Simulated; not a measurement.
# ZrI₃F: a spread of methods and bases

Aim: run ZrI₃F under a spread of inputs, and see what each costs and gives.

The runs use an electronic-structure code, Gaussian basis; the settings change from run to run.

## Step 1: The molecule

An earlier PBE0-D4 in a triple-zeta def2 set relaxation fixed the geometry. Zr, I take a core potential in def2 sets; no spin-orbit term is included.

SMILES `[F][Zr]([I])([I])[I]`, 5 atoms, charge 0, spin multiplicity 1.

Atoms are counted from 1 here; the program's logs count them from 0.

Bond lengths: F1–Zr2 1.872 Å, Zr2–I3 2.685 Å, Zr2–I4 2.685 Å, Zr2–I5 2.685 Å. Angles: F1–Zr2–I3 109.3°, F1–Zr2–I4 109.3°, F1–Zr2–I5 109.3°, I3–Zr2–I4 109.7°, I3–Zr2–I5 109.7°, I4–Zr2–I5 109.7°.

## Step 2: wB97X-V/def2-mTZVPP

Options: atoms shaken by 0.08 Å.

The input, in.yaml:

```yaml
crystal:
  periodic: [false, false, false]
  atoms:
    - {symbol: F, position_ang: [-0.677638, 0.081973, 1.856813]}
    - {symbol: Zr, position_ang: [-0.036135, -0.073683, -0.053141]}
    - {symbol: I, position_ang: [2.120695, -1.567595, -0.155500]}
    - {symbol: I, position_ang: [-2.011333, -0.991265, -1.400502]}
    - {symbol: I, position_ang: [0.636086, 2.499992, -0.738996]}
basis:
  gaussian: {orbitals: def2-mTZVPP}
hamiltonian: {xc: {name: wB97X-V}}
output: {forces: true}
```

Command:

```
$ dft run in.yaml --threads 4 --pin off --events-out ev --progress --plain --max-ram 11315MiB
```

The log of the run (excerpt; [...] marks lines left out):

```text
Functional definition: wB97X-V
  name "wB97X-V"
  cite "Mardirossian & Head-Gordon, Phys. Chem. Chem. Phys. 16, 9904 (2014) doi:10.1039/C3CP54374A"
  cite "Becke, J. Chem. Phys. 107, 8554 (1997) doi:10.1063/1.475007"
  cite "Vydrov & Van Voorhis, J. Chem. Phys. 133, 244103 (2010) doi:10.1063/1.3521275"
[...]
      + integral(e_c_pw_opposite_spin*poly(b97_u_opposite, cos0, cos1)) + vv10(b, c)
1600 factors; integrals over basis functions are off by at most 2.1e-4 eV
401 factors; integrals over basis functions are off by at most 1.2e-5 eV
[...]
mean field -28298.74846123 eV, -1039.9598243697 hartree, gradient 6.3e-5 eV, S^2 0.000000; 0 other end points of the search recorded, 0 dependent functions left out
[...]
reference -28298.74845897 eV, -1039.9598242866 hartree; 48, 48 occupied and 117, 117 virtual orbitals, 1600 factors
Total energy: -28298.74845897 eV, -1039.9598242866 hartree
Atom 0 at    -0.677638     0.081973     1.856813 Å, force     0.861197    -0.311036    -2.463289 eV/Å
Atom 1 at    -0.036135    -0.073683    -0.053141 Å, force    -0.025749     2.043903     3.660684 eV/Å
Atom 2 at     2.120695    -1.567595    -0.155500 Å, force     0.682008    -0.568635    -0.092250 eV/Å
Atom 3 at    -2.011333    -0.991265    -1.400502 Å, force    -1.380646    -0.694821    -1.091916 eV/Å
Atom 4 at     0.636086     2.499992    -0.738996 Å, force    -0.136810    -0.469411    -0.013229 eV/Å
Dipole moment:     0.000745    -0.235177    -0.320371 e Å
```

Run time: 14 s. Hardware: 4 threads of Arm Neoverse V2, shared host; peak memory 0.75 GiB.

Largest force 4.193 eV/Å, dipole 1.91 D.

## Step 3: wB97X-V/def2-TZVPD

The input, in.yaml:

```yaml
crystal:
  periodic: [false, false, false]
  atoms:
    - {symbol: F, position_ang: [-0.604708, -0.038531, 1.925922]}
    - {symbol: Zr, position_ang: [-0.037607, -0.016580, 0.141522]}
    - {symbol: I, position_ang: [2.127539, -1.583263, -0.119491]}
    - {symbol: I, position_ang: [-2.013227, -0.936077, -1.427530]}
    - {symbol: I, position_ang: [0.578002, 2.500749, -0.561723]}
basis:
  gaussian: {orbitals: def2-TZVPD}
hamiltonian: {xc: {name: wB97X-V}}
output: {forces: true}
```

The command is unchanged.

The log of the run (excerpt; [...] marks lines left out):

```text
Functional definition: wB97X-V
  name "wB97X-V"
  cite "Mardirossian & Head-Gordon, Phys. Chem. Chem. Phys. 16, 9904 (2014) doi:10.1039/C3CP54374A"
  cite "Becke, J. Chem. Phys. 107, 8554 (1997) doi:10.1063/1.475007"
  cite "Vydrov & Van Voorhis, J. Chem. Phys. 133, 244103 (2010) doi:10.1063/1.3521275"
[...]
      + integral(e_c_pw_opposite_spin*poly(b97_u_opposite, cos0, cos1)) + vv10(b, c)
1878 factors; their error is unknown
484 factors; integrals over basis functions are off by at most 4.1e-5 eV
[...]
mean field -28307.02316833 eV, -1040.2639142469 hartree, gradient 4.3e-5 eV, S^2 0.000000; 0 other end points of the search recorded, 0 dependent functions left out
[...]
reference -28307.02316588 eV, -1040.2639141566 hartree; 48, 48 occupied and 209, 209 virtual orbitals, 1878 factors
Total energy: -28307.02316588 eV, -1040.2639141566 hartree
Atom 0 at    -0.604708    -0.038531     1.925922 Å, force    -0.014806    -0.000491     0.046241 eV/Å
Atom 1 at    -0.037607    -0.016580     0.141522 Å, force     0.027242     0.001029    -0.085603 eV/Å
Atom 2 at     2.127539    -1.583263    -0.119491 Å, force    -0.000376    -0.003290     0.014191 eV/Å
Atom 3 at    -2.013227    -0.936077    -1.427530 Å, force    -0.008555    -0.001971     0.011743 eV/Å
Atom 4 at     0.578002     2.500749    -0.561723 Å, force    -0.003506     0.004722     0.013427 eV/Å
Dipole moment:     0.015605     0.000598    -0.049079 e Å
```

Wall time 18 s (4 threads of Arm Neoverse V2, shared host); peak memory 1.4 GiB.

Largest force 0.090 eV/Å, dipole 0.25 D.

## Step 4: B2GP-PLYP/STO-3G

Set apart from the defaults: the search for lower states set to light.

Edit in.yaml of step 3 so:

```diff
@@ -9,4 +9,5 @@
 basis:
-  gaussian: {orbitals: def2-TZVPD}
-hamiltonian: {xc: {name: wB97X-V}}
+  gaussian: {orbitals: STO-3G}
+hamiltonian: {xc: {name: B2GP-PLYP}}
+scf: {lower_state_search: light}
 output: {forces: true}
```

Launched as before.

The log of the run (excerpt; [...] marks lines left out):

```text
Functional definition: B2GP-PLYP
  name "B2GP-PLYP"
  cite "Karton, Tarnopolsky, Lamère, Schatz & Martin, J. Phys. Chem. A 112, 12868 (2008) doi:10.1021/jp801805p"
  cite "Becke, Phys. Rev. A 38, 3098 (1988) doi:10.1103/PhysRevA.38.3098"
  cite "Lee, Yang & Parr, Phys. Rev. B 37, 785 (1988) doi:10.1103/PhysRevB.37.785"
[...]
1264 factors; integrals over basis functions are off by at most 4.5e-5 eV
[...]
mean field -657414.67003975 eV, -24159.5435122927 hartree, gradient 8.0e-6 eV, S^2 0.000000; 0 other end points of the search recorded, 0 dependent functions left out
69 core orbitals not correlated: weight in the atoms' cores, before any rotation towards them, 1.000 or more for the frozen orbitals, at most 0.000 for the correlated occupied ones
reference -657414.67013686 eV, -24159.5435158613 hartree; 35, 35 occupied and 9, 9 virtual orbitals, 1264 factors
second order -5.60388926 eV of doubles, -0.00000000 eV of singles
[...]
Total energy: -657416.68753699 eV, -24159.6176539487 hartree
Atom 0 at    -0.604708    -0.038531     1.925922 Å, force     0.304033     0.011770    -0.956673 eV/Å
Atom 1 at    -0.037607    -0.016580     0.141522 Å, force    -0.070268    -0.002801     0.221441 eV/Å
Atom 2 at     2.127539    -1.583263    -0.119491 Å, force    -0.366518     0.236960     0.156333 eV/Å
Atom 3 at    -2.013227    -0.936077    -1.427530 Å, force     0.263477     0.138459     0.355309 eV/Å
Atom 4 at     0.578002     2.500749    -0.561723 Å, force    -0.130723    -0.384387     0.223591 eV/Å
Dipole moment:    -0.103347    -0.003996     0.325165 e Å
```

Wall time 7.5 s (4 threads of Arm Neoverse V2, shared host); peak memory 0.62 GiB.

Largest force 1.004 eV/Å, dipole 1.64 D.

## Step 5: r2SCAN50/STO-3G

Options: charge +1, multiplicity 2, atoms shaken by 0.08 Å, D3(BJ) with three-body dispersion.

The input, in.yaml:

```yaml
crystal:
  periodic: [false, false, false]
  atoms:
    - {symbol: F, position_ang: [-0.614084, -0.031582, 1.956313]}
    - {symbol: Zr, position_ang: [-0.091974, -0.015898, 0.155479]}
    - {symbol: I, position_ang: [2.256334, -1.652269, -0.171339]}
    - {symbol: I, position_ang: [-1.979789, -0.903499, -1.515049]}
    - {symbol: I, position_ang: [0.508844, 2.491705, -0.579491]}
basis:
  gaussian: {orbitals: STO-3G}
total_charge: 1
magnetization: {spin_polarized: true, initial_magnetization: 1}
hamiltonian: {xc: {name: r2SCAN50}, dispersion: d3bjatm}
```

The command is unchanged.

The log of the run (excerpt; [...] marks lines left out):

```text
Functional definition: r2SCAN50
  name "r2SCAN50"
  cite "Bursch, Neugebauer, Ehlert & Grimme, J. Chem. Phys. 156, 134105 (2022) doi:10.1063/5.0086040"
  cite "Furness, Kaplan, Ning, Perdew & Sun, J. Phys. Chem. Lett. 11, 8208 (2020) doi:10.1021/acs.jpclett.0c02405"
  cite "Furness, Kaplan, Ning, Perdew & Sun, J. Phys. Chem. Lett. 11, 9248 (2020) doi:10.1021/acs.jpclett.0c03077"
  parent r2scan
[...]
1263 factors; integrals over basis functions are off by at most 4.3e-5 eV
[...]
mean field -657520.21947145 eV, -24163.4223823638 hartree, gradient 9.9e-6 eV, S^2 0.776489; 6 other end points of the search recorded, 0 dependent functions left out
reference -657520.21947521 eV, -24163.4223825018 hartree; 104, 103 occupied and 9, 10 virtual orbitals, 1263 factors
Total energy: -657520.33666122 eV, -24163.4266890082 hartree
```

Wall time 28 s (4 threads of Arm Neoverse V2, shared host); peak memory 1.2 GiB.

⟨S²⟩ 0.776.

## Step 6: wPBEh/def2-SVPD

Options: unrestricted orbitals, high accuracy.

The input, in.yaml:

```yaml
crystal:
  periodic: [false, false, false]
  atoms:
    - {symbol: F, position_ang: [-0.604708, -0.038531, 1.925922]}
    - {symbol: Zr, position_ang: [-0.037607, -0.016580, 0.141522]}
    - {symbol: I, position_ang: [2.127539, -1.583263, -0.119491]}
    - {symbol: I, position_ang: [-2.013227, -0.936077, -1.427530]}
    - {symbol: I, position_ang: [0.578002, 2.500749, -0.561723]}
basis:
  gaussian: {orbitals: def2-SVPD}
magnetization: {spin_polarized: true, initial_magnetization: 0}
hamiltonian: {xc: {name: wPBEh}}
accuracy: high
output: {forces: true}
```

The command is unchanged.

The log of the run (excerpt; [...] marks lines left out):

```text
Functional definition: wPBEh
  name "wPBEh"
  cite "Heyd, Scuseria & Ernzerhof, J. Chem. Phys. 118, 8207 (2003) doi:10.1063/1.1564060"
  cite "Krukau, Vydrov, Izmaylov & Scuseria, J. Chem. Phys. 125, 224106 (2006) doi:10.1063/1.2404663"
  cite "Heyd & Scuseria, J. Chem. Phys. 120, 7274 (2004) doi:10.1063/1.1668634"
  cite "Ernzerhof & Perdew, J. Chem. Phys. 109, 3313 (1998) doi:10.1063/1.476928"
  cite "Perdew, Burke & Ernzerhof, Phys. Rev. Lett. 77, 3865 (1996) doi:10.1103/PhysRevLett.77.3865"
  parent pbe
[...]
3599 factors; integrals over basis functions are off by at most 3.6e-9 eV
220 factors; integrals over basis functions are off by at most 1.7e-9 eV
[...]
mean field -28304.15555539 eV, -1040.1585314149 hartree, gradient 4.6e-8 eV, S^2 0.000000; 0 other end points of the search recorded, 0 dependent functions left out
[...]
reference -28304.15556122 eV, -1040.1585316290 hartree; 48, 48 occupied and 114, 114 virtual orbitals, 3599 factors
Total energy: -28304.15556122 eV, -1040.1585316290 hartree
Atom 0 at    -0.604708    -0.038531     1.925922 Å, force    -0.154351    -0.005969     0.485632 eV/Å
Atom 1 at    -0.037607    -0.016580     0.141522 Å, force     0.119117     0.004588    -0.374701 eV/Å
Atom 2 at     2.127539    -1.583263    -0.119491 Å, force     0.103091    -0.075488    -0.008879 eV/Å
Atom 3 at    -2.013227    -0.936077    -1.427530 Å, force    -0.096330    -0.044327    -0.071874 eV/Å
Atom 4 at     0.578002     2.500749    -0.561723 Å, force     0.028472     0.121197    -0.030178 eV/Å
Dipole moment:     0.034748     0.001347    -0.109347 e Å
```

Wall time 22 s (4 threads of Arm Neoverse V2, shared host); peak memory 1.7 GiB.

Largest force 0.510 eV/Å, dipole 0.55 D, ⟨S²⟩ 0.000.

## Step 7: wB97X-V/STO-3G

Set apart from the defaults: charge -1, multiplicity 2, the search for lower states set to full.

Edit in.yaml of step 6 so:

```diff
@@ -9,6 +9,7 @@
 basis:
-  gaussian: {orbitals: def2-SVPD}
-magnetization: {spin_polarized: true, initial_magnetization: 0}
-hamiltonian: {xc: {name: wPBEh}}
-accuracy: high
+  gaussian: {orbitals: STO-3G}
+total_charge: -1
+magnetization: {spin_polarized: true, initial_magnetization: 1}
+hamiltonian: {xc: {name: wB97X-V}}
+scf: {lower_state_search: full}
 output: {forces: true}
```

Same command.

The log of the run (excerpt; [...] marks lines left out):

```text
Functional definition: wB97X-V
  name "wB97X-V"
  cite "Mardirossian & Head-Gordon, Phys. Chem. Chem. Phys. 16, 9904 (2014) doi:10.1039/C3CP54374A"
  cite "Becke, J. Chem. Phys. 107, 8554 (1997) doi:10.1063/1.475007"
  cite "Vydrov & Van Voorhis, J. Chem. Phys. 133, 244103 (2010) doi:10.1063/1.3521275"
[...]
      + integral(e_c_pw_opposite_spin*poly(b97_u_opposite, cos0, cos1)) + vv10(b, c)
1270 factors; integrals over basis functions are off by at most 4.5e-5 eV
240 factors; integrals over basis functions are off by at most 3.6e-7 eV
[...]
mean field -657453.49236373 eV, -24160.9702063844 hartree, gradient 2.5e-8 eV, S^2 0.751440; 19 other end points of the search recorded, 0 dependent functions left out
[...]
reference -657453.49236254 eV, -24160.9702063405 hartree; 105, 104 occupied and 8, 9 virtual orbitals, 1270 factors
Total energy: -657453.49236254 eV, -24160.9702063405 hartree
Atom 0 at    -0.604708    -0.038531     1.925922 Å, force     0.184358     0.380218    -0.395585 eV/Å
Atom 1 at    -0.037607    -0.016580     0.141522 Å, force    -0.435990    -0.711225     1.028764 eV/Å
Atom 2 at     2.127539    -1.583263    -0.119491 Å, force     0.584405    -0.334704    -0.115509 eV/Å
Atom 3 at    -2.013227    -0.936077    -1.427530 Å, force    -0.483505    -0.167829    -0.452879 eV/Å
Atom 4 at     0.578002     2.500749    -0.561723 Å, force     0.150732     0.833540    -0.064792 eV/Å
Dipole moment:    -0.106426    -0.157750     0.258859 e Å
```

It took 4.4 min on 4 threads of Arm Neoverse V2, shared host; peak memory 1.6 GiB.

Largest force 1.324 eV/Å, ⟨S²⟩ 0.751.

## Step 8: HSE06/def2-mTZVPP

This run has atoms shaken by 0.03 Å, D3(BJ) with three-body dispersion.

The input, in.yaml:

```yaml
crystal:
  periodic: [false, false, false]
  atoms:
    - {symbol: F, position_ang: [-0.618164, -0.069006, 1.946121]}
    - {symbol: Zr, position_ang: [-0.071822, -0.047510, 0.158830]}
    - {symbol: I, position_ang: [2.231254, -1.555968, -0.093993]}
    - {symbol: I, position_ang: [-2.046806, -0.997838, -1.408134]}
    - {symbol: I, position_ang: [0.633888, 2.470163, -0.531728]}
basis:
  gaussian: {orbitals: def2-mTZVPP}
hamiltonian: {xc: {name: HSE06}, dispersion: d3bjatm}
```

Same command.

The log of the run (excerpt; [...] marks lines left out):

```text
Functional definition: HSE06
  name "HSE06"
  cite "Heyd, Scuseria & Ernzerhof, J. Chem. Phys. 118, 8207 (2003) doi:10.1063/1.1564060"
  cite "Krukau, Vydrov, Izmaylov & Scuseria, J. Chem. Phys. 125, 224106 (2006) doi:10.1063/1.2404663"
  cite "Heyd & Scuseria, J. Chem. Phys. 120, 7274 (2004) doi:10.1063/1.1668634"
  cite "Ernzerhof & Perdew, J. Chem. Phys. 109, 3313 (1998) doi:10.1063/1.476928"
  cite "Perdew, Burke & Ernzerhof, Phys. Rev. Lett. 77, 3865 (1996) doi:10.1103/PhysRevLett.77.3865"
  parent pbe
[...]
  # The whole range is PBE's own exchange, as in plane waves. The composition of these papers is wPBEh.
[...]
1600 factors; integrals over basis functions are off by at most 2.1e-4 eV
94 factors; integrals over basis functions are off by at most 1.7e-6 eV
[...]
mean field -28300.00995580 eV, -1040.0061834401 hartree, gradient 5.9e-5 eV, S^2 0.000000; 0 other end points of the search recorded, 0 dependent functions left out
reference -28300.01000058 eV, -1040.0061850855 hartree; 48, 48 occupied and 117, 117 virtual orbitals, 1600 factors
Total energy: -28300.27632537 eV, -1040.0159723413 hartree
```

Run time: 3.2 s. Hardware: 4 threads of Arm Neoverse V2, shared host; peak memory 0.55 GiB.

## Step 9: PBE/def2-TZVP

Set apart from the defaults: finite nuclei.

The input, in.yaml:

```yaml
crystal:
  periodic: [false, false, false]
  atoms:
    - {symbol: F, position_ang: [-0.604708, -0.038531, 1.925922]}
    - {symbol: Zr, position_ang: [-0.037607, -0.016580, 0.141522]}
    - {symbol: I, position_ang: [2.127539, -1.583263, -0.119491]}
    - {symbol: I, position_ang: [-2.013227, -0.936077, -1.427530]}
    - {symbol: I, position_ang: [0.578002, 2.500749, -0.561723]}
basis:
  gaussian: {orbitals: def2-TZVP, nuclear_model: gaussian}
hamiltonian: {xc: {name: PBE}}
output: {forces: true}
```

Launched as before.

The log of the run (excerpt; [...] marks lines left out):

```text
Functional definition: PBE
  name "PBE"
  cite "Perdew, Burke & Ernzerhof, Phys. Rev. Lett. 77, 3865 (1996) doi:10.1103/PhysRevLett.77.3865"
  parent pbe
[...]
1578 factors; their error is unknown
[...]
mean field -28306.84334924 eV, -1040.2573060170 hartree, gradient 6.6e-5 eV, S^2 0.000000; 0 other end points of the search recorded, 0 dependent functions left out
[...]
reference -28306.84339761 eV, -1040.2573077947 hartree; 48, 48 occupied and 173, 173 virtual orbitals, 1578 factors
Total energy: -28306.84339761 eV, -1040.2573077947 hartree
Atom 0 at    -0.604708    -0.038531     1.925922 Å, force    -0.168026    -0.006502     0.528675 eV/Å
Atom 1 at    -0.037607    -0.016580     0.141522 Å, force     0.110538     0.004279    -0.347799 eV/Å
Atom 2 at     2.127539    -1.583263    -0.119491 Å, force     0.177576    -0.130970    -0.011569 eV/Å
Atom 3 at    -2.013227    -0.936077    -1.427530 Å, force    -0.168253    -0.076921    -0.120807 eV/Å
Atom 4 at     0.578002     2.500749    -0.561723 Å, force     0.048164     0.210114    -0.048499 eV/Å
Dipole moment:     0.028552     0.001107    -0.089849 e Å
```

Wall time 2.9 s (4 threads of Arm Neoverse V2, shared host).

Largest force 0.555 eV/Å, dipole 0.45 D.

## Step 10: The runs in one table

```tsv
level	charge	multiplicity	geometry	functions	energy (eV)	time
wB97X-V/def2-mTZVPP	0	1	shaken	165	-28298.748	14 s
wB97X-V/def2-TZVPD	0	1	relaxed	257	-28307.023	18 s
B2GP-PLYP/STO-3G	0	1	relaxed	113	-657416.688	7.5 s
r2SCAN50/STO-3G	1	2	shaken	113	-657520.337	28 s
wPBEh/def2-SVPD	0	1	relaxed	162	-28304.156	22 s
wB97X-V/STO-3G	-1	2	relaxed	113	-657453.492	4.4 min
HSE06/def2-mTZVPP	0	1	shaken	165	-28300.276	3.2 s
PBE/def2-TZVP	0	1	relaxed	221	-28306.843	2.9 s
```

## Step 11: What came out

```
                                         quantity                    value
                                             runs                        8
                                         quickest     PBE/def2-TZVP, 2.9 s
                                          slowest  wB97X-V/STO-3G, 4.4 min
spread of total energies, same state and geometry              629112.5 eV
                  dipole, same state and geometry           0.25 to 1.64 D
```

Run time spans a factor of 93, from PBE/def2-TZVP to wB97X-V/STO-3G. The jobs differ in tasks and options as well as level. The totals spread over 629113 eV; they can't be compared across methods or bases. At the PBE0-D4/def2-TZVP geometry and in the same state, the sound runs without point charges leave forces up to 1.00 eV/Å (B2GP-PLYP/STO-3G), against 4.2 eV/Å where the atoms were moved.
